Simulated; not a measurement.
**Hf: stress in a strained cell**

Hf is deformed so: zz strain of +2 %. What stress and forces result, by LAPW, PAW and all-electron datasets made for the crystal?

Program: an electronic-structure code. Level of theory: DFT PBEsol, scalar-relativistic. These are calculated values, not measurements.

**1. The starting structure**

The structure is hexagonal, space group P6_3/mmc (No. 194). Conventional cell: a = 3.197 Å, b = 3.197 Å, c = 5.058 Å, α = 90.00°, β = 90.00°, γ = 120.00°. Hf (site symmetry -6m2) is surrounded by 12 Hf at 3.13 to 3.20 Å.

Coordinates:

```
CELL_PARAMETERS angstrom
3.19670 0.00000 0.00000
-1.59835 2.76842 0.00000
0.00000 0.00000 5.05780
ATOMIC_POSITIONS crystal
Hf 0.33333 0.66667 0.25000
Hf 0.66667 0.33333 0.75000
```

Atoms are numbered in the order of the input: Hf1, Hf2.

**2. The deformed structure**

Space group P6_3/mmc before, P6_3/mmc after.

**3. All-electron LAPW**

The input, input.yaml:

```yaml
crystal:
  lattice:
    - [3.1966985242, 0.0, 0.0]
    - [-1.5983492621, 2.7684221302, 0.0]
    - [0.0, 0.0, 5.158956]
  atoms:
    - { symbol: Hf, position: [0.3333333333, 0.6666666667, 0.25] }
    - { symbol: Hf, position: [0.6666666667, 0.3333333333, 0.75] }
kpoints:
  mp_grid: { grid: [13, 13, 7] }
  band_path:
    path:
      - [0.0, 0.0, 0.0]
      - [0.5, 0.0, 0.0]
      - [0.3333333333, 0.3333333333, 0.0]
      - [0.0, 0.0, 0.0]
      - [0.0, 0.0, 0.5]
      - [0.5, 0.0, 0.5]
      - [0.3333333333, 0.3333333333, 0.5]
      - [0.0, 0.0, 0.5]
      - [0.5, 0.0, 0.5]
    npoints: 5
scf:
  occupations: { method: fermi_dirac, width: 0.05 }
hamiltonian:
  xc: pbesol
  pseudopotentials: { kind: all_electron, lapw: { basis_error: 0.0005 } }
output:
  forces: true
  stress: true
  eigenvalues: true
```

On the command line:

```sh
$ dft run input.yaml --threads 1 --pin off --max-ram 3072MiB --backend cpu --events-out ev --progress --plain --runs-dir out
```

The program printed (excerpt; [...] marks lines left out):

```text
LAPW: plane waves up to 7.642 Å⁻¹, error target 5.0e-4 eV per atom; small_component_spin mean_spin; Hf in spheres of 1.586 Å, 36 of its electrons in bands, Dirac shells []
[...]
Pseudopotentials: kind: all_electron
Pseudopotential: Hf, LAPW, valence charge 36, Koelling and Harmon's equation, gaussian nucleus
Functional definition: PBEsol
[...]
Crystal: 2 atoms, lattice volume = 45.656 Å³
Basis set: ecut = 222.50671192510427 eV, 325 PW (Γ), exchange–correlation at level 2
Bands: 44, of which v1, the nominal top of the filled ones, is band 36 counted from 1 (35 counted from 0)
Symmetry: 24 space group operations
Space group: P63/mmc (ITA 194), of the structure as read, at distance tolerance 3.6e-5 Å
k-points: 84 of 1183
[...]
SCF iter   1: F=—  HF=-820254.089066 eV  |F-HF|=—  |Δ(HF+E_count)|=         —  Δρ=2.28e-2  dr2=2.11e-1  ethr=2.93e-4  ⟨swp⟩=2.6  Hψ=22915  notcnv=0
[...]
the basis was enlarged: its passes take 651.1 KiB over the memory plan, 1 of 1 planned eigensolver slots
[...]
SCF iter   9: F=-820253.819589 eV  HF=-820253.819589 eV  |F-HF|=1.93e-8  |Δ(HF+E_count)|=   1.03e-7  Δρ=1.03e-5  dr2=5.35e-8  ethr=6.33e-10  ⟨swp⟩=2.0  Hψ=11050  notcnv=0
[...]
NSCF: frozen V_eff on 41 k-points
SCF converged after 9 iterations
Free energy (F): -820253.819589 eV
[...]
E sigma→0 (E₀):  -820253.812515 eV
Entropy (-TS):   -0.014147 eV (-7.074 meV/atom)
Fermi energy:    19.610220 eV
[...]
--- Forces (eV/Å), atoms counted from 1 ---
  atom   1  Hf    -0.00000000    -0.00000000     0.00000000
  atom   2  Hf    -0.00000000     0.00000000     0.00000000
[...]
--- Stress (GPa, compression-positive) ---
       -4.834937      -0.000000       0.000000
       -0.000000      -4.834937       0.000000
        0.000000       0.000000      -7.370681
  P = ⅓ Tr σ = -5.6802 GPa (-56.802 kbar)
--- Band table (eV; the first three rows and the last of 84) ---
[...]
```

It took 42 s on 1 thread of Arm Neoverse V2, shared host; peak memory 0.47 GiB.

This run gives: pressure -5.68 GPa; no gap.

**4. PAW with frozen cores**

The input, input.yaml:

```yaml
crystal:
  lattice:
    - [3.1966985242, 0.0, 0.0]
    - [-1.5983492621, 2.7684221302, 0.0]
    - [0.0, 0.0, 5.158956]
  atoms:
    - { symbol: Hf, position: [0.3333333333, 0.6666666667, 0.25] }
    - { symbol: Hf, position: [0.6666666667, 0.3333333333, 0.75] }
kpoints:
  mp_grid: { grid: [13, 13, 7] }
scf:
  occupations: { method: fermi_dirac, width: 0.05 }
hamiltonian:
  xc: pbesol
  pseudopotentials: { kind: paw }
output:
  forces: true
  stress: true
  eigenvalues: true
  efg: { contact_densities: true }
```

On the command line:

```sh
$ dft run input.yaml --threads 1 --pin off --max-ram 3072MiB --backend cpu --events-out ev --progress --plain --runs-dir out
```

The program printed (excerpt; [...] marks lines left out):

```text
Hf: output.efg is read without spin–orbit coupling, which moves field gradients at and beside such atoms by some per cent and up to a factor of two; PAW files take it under magnetization.noncollinear and magnetization.spin_orbit
[...]
Pseudopotentials: kind: paw
Pseudopotential: Hf, paw, valence charge 26, recommended cutoff 420 eV (normal)
[... 1 set-up line as earlier in the session ...]
[...]
Crystal: 2 atoms, lattice volume = 45.656 Å³
Basis set: ecut = 420 eV, 905 PW (Γ), exchange–correlation on 48×48×72 points (8 copies of the dense FFT grid, shifted against one another)
Bands: 32, of which v1, the nominal top of the filled ones, is band 26 counted from 1 (25 counted from 0)
[... 2 set-up lines as earlier in the session ...]
k-points: 84 of 1183
[...]
SCF converged after 7 iterations
Free energy (F): -31196.006362 eV
[...]
E sigma→0 (E₀):  -31195.999282 eV
Entropy (-TS):   -0.014159 eV (-7.080 meV/atom)
Fermi energy:    19.297693 eV
[...]
--- Forces (eV/Å), atoms counted from 1 ---
  atom   1  Hf     0.00000000    -0.00000000     0.00000000
  atom   2  Hf     0.00000000     0.00000000     0.00000000
[...]
--- Stress (GPa, compression-positive) ---
       -4.853343       0.000000       0.000000
        0.000000      -4.853343       0.000000
        0.000000       0.000000      -7.388883
  P = ⅓ Tr σ = -5.6985 GPa (-56.985 kbar)
--- PAW observables at the nuclei: V_zz in 10²¹ V/m², potentials from the cell's mean, atoms counted from 1 ---
  atom   1  Hf V_zz =    +6.703172   η = 0.0000   by run symmetry: allowed
            electrostatic potential = -14182.995642 V   contact ρ = 7519145.359243 e/Å³
  atom   2  Hf V_zz =    +6.703172   η = 0.0000   by run symmetry: allowed
            electrostatic potential = -14182.995642 V   contact ρ = 7519145.359243 e/Å³
--- Band table (eV; the first three rows and the last of 84) ---
[...]
```

Run time: 7.2 s. Hardware: 1 thread of Arm Neoverse V2, shared host; peak memory 0.43 GiB.

This run gives: pressure -5.70 GPa; no gap; Vzz Hf1 6.70 (η = 0.00) (10²¹ V/m²).

**5. All-electron PAW on datasets made for the crystal**

Changes to input.yaml since step 4:

```diff
@@ -14,3 +14,3 @@
   xc: pbesol
-  pseudopotentials: { kind: paw }
+  pseudopotentials: { kind: all_electron, datasets: crystal }
 output:
```

On the command line:

```sh
$ dft run input.yaml --threads 1 --pin off --max-ram 3072MiB --backend cpu --events-out ev --progress --plain --runs-dir out
```

The program printed (excerpt; [...] marks lines left out):

```text
[...]
band count auto-derived: 35 (N_el = 52.0; filled up to band 26; 32 by the electrons, moments and atoms)
Hf: output.efg is read without spin–orbit coupling, which moves field gradients at and beside such atoms by some per cent and up to a factor of two; PAW files take it under magnetization.noncollinear and magnetization.spin_orbit
[...]
[... 1 set-up line as earlier in the session ...]
Pseudopotential: Hf, paw, valence charge 26, recommended cutoff 400 eV (normal), Koelling and Harmon's equation, gaussian nucleus
[... 1 set-up line as earlier in the session ...]
[...]
Crystal: 2 atoms, lattice volume = 45.656 Å³
Basis set: ecut = 400 eV, 833 PW (Γ), exchange–correlation on 48×48×72 points (8 copies of the dense FFT grid, shifted against one another)
Bands: 35, of which v1, the nominal top of the filled ones, is band 26 counted from 1 (25 counted from 0)
[... 1 set-up line as earlier in the session ...]
[...]
Fermi energy:    19.610177 eV
[...]
  The terms above E_closure are by the made datasets' own strengths, without shells solved beside the bands.
--- Forces (eV/Å), atoms counted from 1 ---
  atom   1  Hf    -0.00000000    -0.00000000     0.00000000
  atom   2  Hf    -0.00000000     0.00000000     0.00000000
[...]
--- Stress (GPa, compression-positive) ---
       -4.836617       0.000000       0.000000
        0.000000      -4.836617       0.000000
        0.000000       0.000000      -7.372445
  P = ⅓ Tr σ = -5.6819 GPa (-56.819 kbar)
--- PAW observables at the nuclei: V_zz in 10²¹ V/m², potentials from the cell's mean, atoms counted from 1 ---
  atom   1  Hf V_zz =    +6.684907   η = 0.0000   by run symmetry: allowed
            electrostatic potential = -14180.295985 V   contact ρ = 7515632.802216 e/Å³
  atom   2  Hf V_zz =    +6.684907   η = 0.0000   by run symmetry: allowed
            electrostatic potential = -14180.295985 V   contact ρ = 7515632.802216 e/Å³
--- Band table (eV; the first three rows and the last of 84) ---
[...]
```

Wall time 23 s (1 thread of Arm Neoverse V2, shared host); peak memory 0.7 GiB.

Result: pressure -5.68 GPa; no gap; Vzz Hf1 6.68 (η = 0.00) (10²¹ V/m²).

**6. Side by side**

Stress (GPa, compression positive):

| method | xx | yy | zz | yz | xz | xy |
| --- | --- | --- | --- | --- | --- | --- |
| LAPW | -4.83 | -4.83 | -7.37 | 0.00 | 0.00 | 0.00 |
| PAW | -4.85 | -4.85 | -7.39 | 0.00 | 0.00 | 0.00 |
| crystal datasets | -4.84 | -4.84 | -7.37 | 0.00 | 0.00 | 0.00 |

| method | pressure (GPa) | Vzz Hf1 (10²¹ V/m²) | SCF cycles, all passes |
| --- | --- | --- | --- |
| LAPW | -5.68 | – | 9 |
| PAW | -5.70 | 6.70 | 7 |
| crystal datasets | -5.68 | 6.68 | 9 |

**7. Results**

| quantity | value |
| --- | --- |
| pressure | LAPW -5.68, PAW -5.70, crystal datasets -5.68 GPa |
| largest shear or deviatoric stress (LAPW) | 1.69 GPa |

The largest part of the stress beyond the pressure is 1.69 GPa in size, in the zz component; the atoms are carried along and not relaxed. No run of the undeformed cell stands beside it, so the pressure holds what the given cell had before the change. PAW: stress within 0.02 GPa of LAPW. Crystal datasets: stress within 0.01 GPa of LAPW. Spin-orbit coupling is left out, though the cell holds Hf; in elements this heavy it can shift bands and gaps by tenths of an eV.
